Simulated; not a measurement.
# C2H6OSi2: one molecule under many settings

Aim: run C2H6OSi2 under a spread of inputs, and see what each costs and gives.

Method: the settings change from run to run; program: unnamed code, Gaussian basis.

### Step 1. The geometry

An earlier PBE0-D4 in a triple-zeta def2 set relaxation fixed the geometry.

11 atoms, charge 0, spin multiplicity 1.

Atoms are counted from 1 here; the program's logs count them from 0.

Bond lengths: Si1–C2 1.878 Å, Si1–H6 1.484 Å, Si1–H7 1.484 Å, Si1–H8 1.484 Å, C2–C3 1.350 Å, C2–O5 1.399 Å, C3–Si4 1.831 Å, C3–H9 1.077 Å, Si4–O5 1.706 Å, Si4–H10 1.484 Å, Si4–H11 1.484 Å. Angles: C2–Si1–H6 109.6°, C2–Si1–H7 109.6°, C2–Si1–H8 107.7°, H6–Si1–H7 109.4°, H6–Si1–H8 110.3°, H7–Si1–H8 110.3°, Si1–C2–C3 132.4°, Si1–C2–O5 118.0°, C3–C2–O5 109.6°, C2–C3–Si4 84.1°, C2–C3–H9 128.1°, Si4–C3–H9 147.8°, C3–Si4–O5 78.8°, C3–Si4–H10 120.0°, C3–Si4–H11 120.0°, O5–Si4–H10 112.4°, O5–Si4–H11 112.4°, H10–Si4–H11 109.5° and more.

### Step 2. r2SCAN50/STO-3G

The input, in.yaml:

```yaml
crystal:
  periodic: [false, false, false]
  atoms:
    - {symbol: Si, position_ang: [-1.845504, 0.430389, 0.623580]}
    - {symbol: C, position_ang: [-0.110575, 0.029859, 0.026413]}
    - {symbol: C, position_ang: [0.908013, -0.656650, 0.585770]}
    - {symbol: Si, position_ang: [1.788964, -0.242276, -0.964847]}
    - {symbol: O, position_ang: [0.275835, 0.499324, -1.233853]}
    - {symbol: H, position_ang: [-2.020787, 1.902845, 0.690778]}
    - {symbol: H, position_ang: [-2.839810, -0.140885, -0.318974]}
    - {symbol: H, position_ang: [-2.008738, -0.169831, 1.970694]}
    - {symbol: H, position_ang: [0.933813, -1.143252, 1.546266]}
    - {symbol: H, position_ang: [2.902693, 0.737847, -0.946700]}
    - {symbol: H, position_ang: [2.081396, -1.304370, -1.958728]}
basis:
  gaussian: {orbitals: STO-3G}
hamiltonian: {xc: {name: r2SCAN50}}
output: {forces: true}
```

Command:

```sh
> dft run in.yaml --threads 4 --pin off --events-out ev --progress --plain --max-ram 10444MiB
```

The program printed (excerpt; [...] marks lines left out):

```text
Functional definition: r2SCAN50
  name "r2SCAN50"
  cite "Bursch, Neugebauer, Ehlert & Grimme, J. Chem. Phys. 156, 134105 (2022) doi:10.1063/5.0086040"
  cite "Furness, Kaplan, Ning, Perdew & Sun, J. Phys. Chem. Lett. 11, 8208 (2020) doi:10.1021/acs.jpclett.0c02405"
  cite "Furness, Kaplan, Ning, Perdew & Sun, J. Phys. Chem. Lett. 11, 9248 (2020) doi:10.1021/acs.jpclett.0c03077"
  parent r2scan
[...]
484 factors; integrals over basis functions are off by at most 4.6e-5 eV
[...]
mean field -19733.11873673 eV, -725.1787379867 hartree, gradient 8.0e-5 eV, S^2 0.000000; 0 other end points of the search recorded, 0 dependent functions left out
[...]
reference -19733.11874086 eV, -725.1787381384 hartree; 27, 27 occupied and 12, 12 virtual orbitals, 484 factors
Total energy: -19733.11874086 eV, -725.1787381384 hartree
Atom 0 at    -1.845504     0.430389     0.623580 Å, force    -0.690319     0.104399     0.347217 eV/Å
Atom 1 at    -0.110575     0.029859     0.026413 Å, force    -1.087529    -0.264108     1.413769 eV/Å
Atom 2 at     0.908013    -0.656650     0.585770 Å, force    -0.622338     0.816273    -1.142546 eV/Å
Atom 3 at     1.788964    -0.242276    -0.964847 Å, force     2.841233    -0.882279    -0.524993 eV/Å
Atom 4 at     0.275835     0.499324    -1.233853 Å, force    -0.649768     0.488467    -0.457842 eV/Å
Atom 5 at    -2.020787     1.902845     0.690778 Å, force     0.120713    -1.380479    -0.028441 eV/Å
Atom 6 at    -2.839810    -0.140885    -0.318974 Å, force     0.888612     0.536474     0.918761 eV/Å
Atom 7 at    -2.008738    -0.169831     1.970694 Å, force     0.057773     0.602616    -1.266296 eV/Å
Atom 8 at     0.933813    -1.143252     1.546266 Å, force     0.232067    -0.043449    -0.100278 eV/Å
Atom 9 at     2.902693     0.737847    -0.946700 Å, force    -0.897573    -0.864749    -0.013725 eV/Å
Atom 10 at     2.081396    -1.304370    -1.958728 Å, force    -0.192870     0.886835     0.854374 eV/Å
Dipole moment:     0.163744    -0.096742     0.062292 e Å
```

Wall time 1.2 s (4 threads of Arm Neoverse V1, shared host).

Largest force 3.021 eV/Å, dipole 0.96 D.

### Step 3. HSE06/cc-pVDZ

This run has charge +1, multiplicity 2, atoms shaken by 0.03 Å, a grid of angular degree 47, D3(BJ) dispersion, high accuracy.

The input, in.yaml:

```yaml
crystal:
  periodic: [false, false, false]
  atoms:
    - {symbol: Si, position_ang: [-1.863517, 0.493162, 0.624342]}
    - {symbol: C, position_ang: [-0.091896, 0.040297, -0.014602]}
    - {symbol: C, position_ang: [0.912403, -0.715980, 0.533947]}
    - {symbol: Si, position_ang: [1.814384, -0.200133, -0.980292]}
    - {symbol: O, position_ang: [0.284670, 0.470882, -1.225063]}
    - {symbol: H, position_ang: [-1.960654, 1.895858, 0.706619]}
    - {symbol: H, position_ang: [-2.865013, -0.127216, -0.387377]}
    - {symbol: H, position_ang: [-2.000102, -0.191781, 1.990494]}
    - {symbol: H, position_ang: [0.924459, -1.188098, 1.568224]}
    - {symbol: H, position_ang: [2.829916, 0.727518, -0.938391]}
    - {symbol: H, position_ang: [2.059875, -1.294654, -1.939156]}
basis:
  gaussian: {orbitals: cc-pVDZ, final_grid: {core_spheres: 20, valence_spheres: 16, degree: 47}}
total_charge: 1
magnetization: {spin_polarized: true, initial_magnetization: 1}
hamiltonian: {xc: {name: HSE06}, dispersion: d3bj}
accuracy: high
output: {forces: true}
```

The command is unchanged.

The program printed:

```text
Functional definition: HSE06
  name "HSE06"
  cite "Heyd, Scuseria & Ernzerhof, J. Chem. Phys. 118, 8207 (2003) doi:10.1063/1.1564060"
  cite "Krukau, Vydrov, Izmaylov & Scuseria, J. Chem. Phys. 125, 224106 (2006) doi:10.1063/1.2404663"
  cite "Heyd & Scuseria, J. Chem. Phys. 120, 7274 (2004) doi:10.1063/1.1668634"
  cite "Ernzerhof & Perdew, J. Chem. Phys. 109, 3313 (1998) doi:10.1063/1.476928"
  cite "Perdew, Burke & Ernzerhof, Phys. Rev. Lett. 77, 3865 (1996) doi:10.1103/PhysRevLett.77.3865"
  parent pbe
  parameter a = 0.25
  parameter omega = 0.11/bohr
  # The whole range is PBE's own exchange, as in plane waves. The composition of these papers is wPBEh.
  exchange = pbe_x - a*pbe_x_sr(omega) + a*exact_x_sr(omega)
  correlation = pbe_c
2596 factors; integrals over basis functions are off by at most 3.6e-9 eV
117 factors; integrals over basis functions are off by at most 1.9e-9 eV
mean field evaluation 1: about -19934.8696 eV, gradient 5.3e1 eV
mean field evaluation 2: about -19757.6175 eV, gradient 1.5e2 eV
mean field evaluation 4: about -19948.0346 eV, gradient 3.0e1 eV
mean field evaluation 8: about -19951.6350 eV, gradient 6.4e-1 eV
mean field evaluation 16: about -19951.8747 eV, gradient 6.3e-3 eV
mean field evaluation 32: about -19951.8747 eV, gradient 1.2e-7 eV
mean field -19951.87471245 eV, -733.2178718163 hartree, gradient 3.8e-8 eV, S^2 0.757775; 2 other end points of the search recorded, 0 dependent functions left out
the calculation of the forces begins
reference -19951.87471671 eV, -733.2178719728 hartree; 27, 26 occupied and 81, 82 virtual orbitals, 2596 factors
Total energy: -19952.05646119 eV, -733.2245509592 hartree
Atom 0 at    -1.863517     0.493162     0.624342 Å, force    -1.018164    -2.438896     0.223906 eV/Å
Atom 1 at    -0.091896     0.040297    -0.014602 Å, force    -3.506646     1.542499    -0.920695 eV/Å
Atom 2 at     0.912403    -0.715980     0.533947 Å, force     1.591057    -1.258810     2.559930 eV/Å
Atom 3 at     1.814384    -0.200133    -0.980292 Å, force     2.463697    -3.181154    -1.235817 eV/Å
Atom 4 at     0.284670     0.470882    -1.225063 Å, force    -2.211081     0.670980     0.855823 eV/Å
Atom 5 at    -1.960654     1.895858     0.706619 Å, force     0.012951     1.771603     0.000202 eV/Å
Atom 6 at    -2.865013    -0.127216    -0.387377 Å, force     0.756232     0.382304     0.504530 eV/Å
Atom 7 at    -2.000102    -0.191781     1.990494 Å, force     0.207738     0.322684    -0.673170 eV/Å
Atom 8 at     0.924459    -1.188098     1.568224 Å, force    -0.029848     0.458672    -1.422951 eV/Å
Atom 9 at     2.829916     0.727518    -0.938391 Å, force     1.741423     1.865034     0.271689 eV/Å
Atom 10 at     2.059875    -1.294654    -1.939156 Å, force    -0.007359    -0.134918    -0.163447 eV/Å
Dipole moment:     0.385487    -0.197020     0.238136 e Å
```

Wall time 9.5 s (4 threads of Arm Neoverse V1, shared host); peak memory 0.69 GiB.

Largest force 4.209 eV/Å, ⟨S²⟩ 0.758.

### Step 4. r2SCAN/def2-TZVPD

This run has finite nuclei, D3(BJ) dispersion, relativity set to scalar, the search for lower states set to off.

The input, in.yaml:

```yaml
crystal:
  periodic: [false, false, false]
  atoms:
    - {symbol: Si, position_ang: [-1.845504, 0.430389, 0.623580]}
    - {symbol: C, position_ang: [-0.110575, 0.029859, 0.026413]}
    - {symbol: C, position_ang: [0.908013, -0.656650, 0.585770]}
    - {symbol: Si, position_ang: [1.788964, -0.242276, -0.964847]}
    - {symbol: O, position_ang: [0.275835, 0.499324, -1.233853]}
    - {symbol: H, position_ang: [-2.020787, 1.902845, 0.690778]}
    - {symbol: H, position_ang: [-2.839810, -0.140885, -0.318974]}
    - {symbol: H, position_ang: [-2.008738, -0.169831, 1.970694]}
    - {symbol: H, position_ang: [0.933813, -1.143252, 1.546266]}
    - {symbol: H, position_ang: [2.902693, 0.737847, -0.946700]}
    - {symbol: H, position_ang: [2.081396, -1.304370, -1.958728]}
basis:
  gaussian: {orbitals: def2-TZVPD, nuclear_model: gaussian}
hamiltonian: {xc: {name: r2SCAN}, dispersion: d3bj, pseudopotentials: {relativity: scalar}}
scf: {lower_state_search: off}
output: {forces: true}
```

The command is unchanged.

The program printed (excerpt; [...] marks lines left out):

```text
Warning: the engine holds no damping parameters fitted to this dispersion correction and functional, so the run takes those fitted to r2scan beside the three-body term, which d3bj leaves out (hamiltonian.dispersion, under Limitations)
Functional definition: r2SCAN
  name "r2SCAN"
  cite "Furness, Kaplan, Ning, Perdew & Sun, J. Phys. Chem. Lett. 11, 8208 (2020) doi:10.1021/acs.jpclett.0c02405"
  cite "Furness, Kaplan, Ning, Perdew & Sun, J. Phys. Chem. Lett. 11, 9248 (2020) doi:10.1021/acs.jpclett.0c03077"
  parent r2scan
[...]
1388 factors; their error is unknown
[...]
mean field -20003.49583971 eV, -735.1149132529 hartree, gradient 6.1e-6 eV, S^2 0.000000; 0 other end points of the search recorded, 0 dependent functions left out
[...]
reference -20003.49585738 eV, -735.1149139022 hartree; 27, 27 occupied and 227, 227 virtual orbitals, 1388 factors
Total energy: -20003.56764862 eV, -735.1175521817 hartree
Relativity: scalar
[...]
Atom 1 at    -0.110575     0.029859     0.026413 Å, force    -0.274942    -0.004700     0.232878 eV/Å
Atom 2 at     0.908013    -0.656650     0.585770 Å, force     0.251188    -0.155879     0.110718 eV/Å
Atom 3 at     1.788964    -0.242276    -0.964847 Å, force     0.096311    -0.067412     0.057127 eV/Å
Atom 4 at     0.275835     0.499324    -1.233853 Å, force    -0.017351     0.198636    -0.386585 eV/Å
Atom 5 at    -2.020787     1.902845     0.690778 Å, force    -0.001150    -0.033348    -0.004613 eV/Å
Atom 6 at    -2.839810    -0.140885    -0.318974 Å, force     0.019242     0.018304     0.020879 eV/Å
Atom 7 at    -2.008738    -0.169831     1.970694 Å, force     0.005885     0.015750    -0.036794 eV/Å
Atom 8 at     0.933813    -1.143252     1.546266 Å, force    -0.018502     0.002784     0.009708 eV/Å
Atom 9 at     2.902693     0.737847    -0.946700 Å, force    -0.030865    -0.009989    -0.010762 eV/Å
Atom 10 at     2.081396    -1.304370    -1.958728 Å, force    -0.014716     0.029450     0.008830 eV/Å
Dipole moment:     0.122605    -0.129849     0.162512 e Å
Checks for a lower state left out: stability, starts, cluster_reference, orbital_swaps, neighbouring_geometries, increment
```

Run time: 4.8 s. Hardware: 4 threads of Arm Neoverse V1, shared host; peak memory 0.38 GiB.

Largest force 0.435 eV/Å, dipole 1.16 D.

### Step 5. wB97X-V/pcseg-2

This run has atoms shaken by 0.15 Å.

The input, in.yaml:

```yaml
crystal:
  periodic: [false, false, false]
  atoms:
    - {symbol: Si, position_ang: [-1.943764, 0.372960, 0.794205]}
    - {symbol: C, position_ang: [-0.363085, -0.020681, -0.021316]}
    - {symbol: C, position_ang: [1.011178, -0.818611, 0.590654]}
    - {symbol: Si, position_ang: [1.772543, -0.142648, -0.903324]}
    - {symbol: O, position_ang: [0.260421, 0.669292, -1.626900]}
    - {symbol: H, position_ang: [-2.037461, 2.058465, 0.677167]}
    - {symbol: H, position_ang: [-2.827740, -0.230114, -0.226505]}
    - {symbol: H, position_ang: [-1.944469, -0.057934, 2.133290]}
    - {symbol: H, position_ang: [0.908089, -1.164986, 1.470081]}
    - {symbol: H, position_ang: [3.103818, 0.542449, -1.230076]}
    - {symbol: H, position_ang: [2.100050, -1.291020, -2.044674]}
basis:
  gaussian: {orbitals: pcseg-2}
hamiltonian: {xc: {name: wB97X-V}}
output: {forces: true}
```

Same command.

The program printed (excerpt; [...] marks lines left out):

```text
Functional definition: wB97X-V
  name "wB97X-V"
  cite "Mardirossian & Head-Gordon, Phys. Chem. Chem. Phys. 16, 9904 (2014) doi:10.1039/C3CP54374A"
  cite "Becke, J. Chem. Phys. 107, 8554 (1997) doi:10.1063/1.475007"
  cite "Vydrov & Van Voorhis, J. Chem. Phys. 133, 244103 (2010) doi:10.1063/1.3521275"
[...]
      + integral(e_c_pw_opposite_spin*poly(b97_u_opposite, cos0, cos1)) + vv10(b, c)
1302 factors; their error is unknown
324 factors; integrals over basis functions are off by at most 1.1e-5 eV
[...]
mean field -19966.21355693 eV, -733.7448146315 hartree, gradient 3.2e-5 eV, S^2 0.000000; 0 other end points of the search recorded, 0 dependent functions left out
[...]
reference -19966.21355386 eV, -733.7448145186 hartree; 27, 27 occupied and 215, 215 virtual orbitals, 1302 factors
Total energy: -19966.21355386 eV, -733.7448145186 hartree
[...]
Atom 1 at    -0.363085    -0.020681    -0.021316 Å, force     9.114483    -2.132131    -0.821478 eV/Å
Atom 2 at     1.011178    -0.818611     0.590654 Å, force    -5.588169     7.033317    -9.384867 eV/Å
Atom 3 at     1.772543    -0.142648    -0.903324 Å, force    -1.072231    -1.046624    -4.550414 eV/Å
Atom 4 at     0.260421     0.669292    -1.626900 Å, force     0.893886    -2.966172     6.091287 eV/Å
Atom 5 at    -2.037461     2.058465     0.677167 Å, force    -0.014355    -2.524848     0.350180 eV/Å
Atom 6 at    -2.827740    -0.230114    -0.226505 Å, force    -0.610266    -0.042540     0.508610 eV/Å
Atom 7 at    -1.944469    -0.057934     2.133290 Å, force    -0.071111    -0.670687     1.328235 eV/Å
Atom 8 at     0.908089    -1.164986     1.470081 Å, force    -0.417063    -2.645068     6.312686 eV/Å
Atom 9 at     3.103818     0.542449    -1.230076 Å, force    -0.883909     0.391273     1.153868 eV/Å
Atom 10 at     2.100050    -1.291020    -2.044674 Å, force    -0.644222     1.022577     1.581896 eV/Å
Dipole moment:    -0.183558    -0.129134     0.842343 e Å
```

Run time: 10 s. Hardware: 4 threads of Arm Neoverse V1, shared host; peak memory 0.82 GiB.

Largest force 12.991 eV/Å, dipole 4.19 D.

### Step 6. r2SCAN50/STO-3G

This run has charge -1, multiplicity 2, coordinates scaled by 1.25, D3(BJ) with three-body dispersion.

The input, in.yaml:

```yaml
crystal:
  periodic: [false, false, false]
  atoms:
    - {symbol: Si, position_ang: [-2.306880, 0.537986, 0.779475]}
    - {symbol: C, position_ang: [-0.138219, 0.037324, 0.033016]}
    - {symbol: C, position_ang: [1.135017, -0.820812, 0.732213]}
    - {symbol: Si, position_ang: [2.236205, -0.302845, -1.206059]}
    - {symbol: O, position_ang: [0.344794, 0.624155, -1.542317]}
    - {symbol: H, position_ang: [-2.525983, 2.378556, 0.863472]}
    - {symbol: H, position_ang: [-3.549763, -0.176106, -0.398718]}
    - {symbol: H, position_ang: [-2.510923, -0.212289, 2.463367]}
    - {symbol: H, position_ang: [1.167266, -1.429065, 1.932832]}
    - {symbol: H, position_ang: [3.628367, 0.922309, -1.183374]}
    - {symbol: H, position_ang: [2.601745, -1.630462, -2.448410]}
basis:
  gaussian: {orbitals: STO-3G}
total_charge: -1
magnetization: {spin_polarized: true, initial_magnetization: 1}
hamiltonian: {xc: {name: r2SCAN50}, dispersion: d3bjatm}
output: {forces: true}
```

The command is unchanged.

The program printed (excerpt; [...] marks lines left out):

```text
Functional definition: r2SCAN50
  name "r2SCAN50"
  cite "Bursch, Neugebauer, Ehlert & Grimme, J. Chem. Phys. 156, 134105 (2022) doi:10.1063/5.0086040"
  cite "Furness, Kaplan, Ning, Perdew & Sun, J. Phys. Chem. Lett. 11, 8208 (2020) doi:10.1021/acs.jpclett.0c02405"
  cite "Furness, Kaplan, Ning, Perdew & Sun, J. Phys. Chem. Lett. 11, 9248 (2020) doi:10.1021/acs.jpclett.0c03077"
  parent r2scan
[...]
481 factors; integrals over basis functions are off by at most 3.9e-5 eV
[...]
mean field -19713.41012116 eV, -724.4544597234 hartree, gradient 4.2e-5 eV, S^2 1.591852; 5 other end points of the search recorded, 0 dependent functions left out
[...]
reference -19713.41012683 eV, -724.4544599318 hartree; 28, 27 occupied and 11, 12 virtual orbitals, 481 factors
Total energy: -19713.52422225 eV, -724.4586528611 hartree
[...]
Atom 1 at    -0.138219     0.037324     0.033016 Å, force     2.602465    -0.350709    -1.402997 eV/Å
Atom 2 at     1.135017    -0.820812     0.732213 Å, force    -3.090179     1.611748    -0.749545 eV/Å
Atom 3 at     2.236205    -0.302845    -1.206059 Å, force    -1.524271     0.588074     0.047151 eV/Å
Atom 4 at     0.344794     0.624155    -1.542317 Å, force     1.882535    -4.035721     6.613640 eV/Å
Atom 5 at    -2.525983     2.378556     0.863472 Å, force     0.188423    -5.026328    -0.055061 eV/Å
Atom 6 at    -3.549763    -0.176106    -0.398718 Å, force     3.028709     2.061515     3.446884 eV/Å
Atom 7 at    -2.510923    -0.212289     2.463367 Å, force     0.135100     2.191128    -4.543792 eV/Å
Atom 8 at     1.167266    -1.429065     1.932832 Å, force    -0.796107     2.491814    -4.380386 eV/Å
Atom 9 at     3.628367     0.922309    -1.183374 Å, force    -2.205542    -1.663671    -0.368642 eV/Å
Atom 10 at     2.601745    -1.630462    -2.448410 Å, force    -0.643668     2.221567     1.557389 eV/Å
Dipole moment:    -0.610102     0.100188     0.292465 e Å
```

Wall time 6.5 s (4 threads of Arm Neoverse V1, shared host).

Largest force 7.973 eV/Å, ⟨S²⟩ 1.592. The spin excess of 0.84 shows a contaminated determinant.

### Step 7. revPBE0/aug-cc-pVDZ

Set apart from the defaults: unrestricted orbitals, finite nuclei.

The input, in.yaml:

```yaml
crystal:
  periodic: [false, false, false]
  atoms:
    - {symbol: Si, position_ang: [-1.845504, 0.430389, 0.623580]}
    - {symbol: C, position_ang: [-0.110575, 0.029859, 0.026413]}
    - {symbol: C, position_ang: [0.908013, -0.656650, 0.585770]}
    - {symbol: Si, position_ang: [1.788964, -0.242276, -0.964847]}
    - {symbol: O, position_ang: [0.275835, 0.499324, -1.233853]}
    - {symbol: H, position_ang: [-2.020787, 1.902845, 0.690778]}
    - {symbol: H, position_ang: [-2.839810, -0.140885, -0.318974]}
    - {symbol: H, position_ang: [-2.008738, -0.169831, 1.970694]}
    - {symbol: H, position_ang: [0.933813, -1.143252, 1.546266]}
    - {symbol: H, position_ang: [2.902693, 0.737847, -0.946700]}
    - {symbol: H, position_ang: [2.081396, -1.304370, -1.958728]}
basis:
  gaussian: {orbitals: aug-cc-pVDZ, nuclear_model: gaussian}
magnetization: {spin_polarized: true, initial_magnetization: 0}
hamiltonian: {xc: {name: revPBE0}}
```

Launched as before.

The program printed (excerpt; [...] marks lines left out):

```text
Functional definition: revPBE0
  name "revPBE0"
  cite "Zhang & Yang, Phys. Rev. Lett. 80, 890 (1998) doi:10.1103/PhysRevLett.80.890"
  cite "Adamo & Barone, J. Chem. Phys. 110, 6158 (1999) doi:10.1063/1.478522"
  cite "Perdew, Burke & Ernzerhof, Phys. Rev. Lett. 77, 3865 (1996) doi:10.1103/PhysRevLett.77.3865"
[...]
1710 factors; their error is unknown
[...]
mean field -19968.54324403 eV, -733.8304290534 hartree, gradient 3.6e-5 eV, S^2 0.000000; 0 other end points of the search recorded, 0 dependent functions left out
reference -19968.54334668 eV, -733.8304328257 hartree; 27, 27 occupied and 150, 150 virtual orbitals, 1710 factors
Total energy: -19968.54334668 eV, -733.8304328257 hartree
```

Wall time 5.5 s (4 threads of Arm Neoverse V1, shared host); peak memory 0.72 GiB.

⟨S²⟩ 0.000.

### Step 8. wB97M-V/6-31G*

This run has coordinates scaled by 1.05, a grid of angular degree 11, relativity set to scalar.

The input, in.yaml:

```yaml
crystal:
  periodic: [false, false, false]
  atoms:
    - {symbol: Si, position_ang: [-1.937779, 0.451908, 0.654759]}
    - {symbol: C, position_ang: [-0.116104, 0.031352, 0.027734]}
    - {symbol: C, position_ang: [0.953414, -0.689482, 0.615059]}
    - {symbol: Si, position_ang: [1.878412, -0.254390, -1.013089]}
    - {symbol: O, position_ang: [0.289627, 0.524290, -1.295546]}
    - {symbol: H, position_ang: [-2.121826, 1.997987, 0.725316]}
    - {symbol: H, position_ang: [-2.981801, -0.147929, -0.334923]}
    - {symbol: H, position_ang: [-2.109175, -0.178323, 2.069228]}
    - {symbol: H, position_ang: [0.980503, -1.200414, 1.623579]}
    - {symbol: H, position_ang: [3.047828, 0.774740, -0.994035]}
    - {symbol: H, position_ang: [2.185466, -1.369588, -2.056665]}
basis:
  gaussian: {orbitals: "6-31G*", final_grid: {core_spheres: 5, valence_spheres: 4, degree: 11}}
hamiltonian: {xc: {name: wB97M-V}, pseudopotentials: {relativity: scalar}}
```

Same command.

The program printed (excerpt; [...] marks lines left out):

```text
Functional definition: wB97M-V
  name "wB97M-V"
  cite "Mardirossian & Head-Gordon, J. Chem. Phys. 144, 214110 (2016) doi:10.1063/1.4952647"
  cite "Becke, J. Chem. Phys. 107, 8554 (1997) doi:10.1063/1.475007"
  cite "Vydrov & Van Voorhis, J. Chem. Phys. 133, 244103 (2010) doi:10.1063/1.3521275"
  # Of w^i u^j: cxij and so on, Table III.
[...]
  gx(w, u) = 1 - cx + cx01*u + cx10*w
  gss(w, u) = css00 + css04*u^4 + css10*w + css20*w^2 + css43*w^4*u^3
  gos(w, u) = cos00 + cos10*w + (cos20 + cos21*u)*w^2 + (cos60 + cos61*u)*w^6
[...]
      + integral(e_c_pw_mod_opposite_spin*gos(b97_w_opposite, b97_u_opposite)) + vv10(b, c)
939 factors; integrals over basis functions are off by at most 8.9e-4 eV
278 factors; integrals over basis functions are off by at most 4.2e-6 eV
[...]
mean field -20000.27301950 eV, -734.9964767946 hartree, gradient 6.6e-5 eV, S^2 0.000000; 0 other end points of the search recorded, 0 dependent functions left out
reference -20000.27306142 eV, -734.9964783353 hartree; 27, 27 occupied and 68, 68 virtual orbitals, 939 factors
Total energy: -20000.27306142 eV, -734.9964783353 hartree
Relativity: scalar
```

Run time: 2.7 s. Hardware: 4 threads of Arm Neoverse V1, shared host.

(Continued in part 2 of 2.)
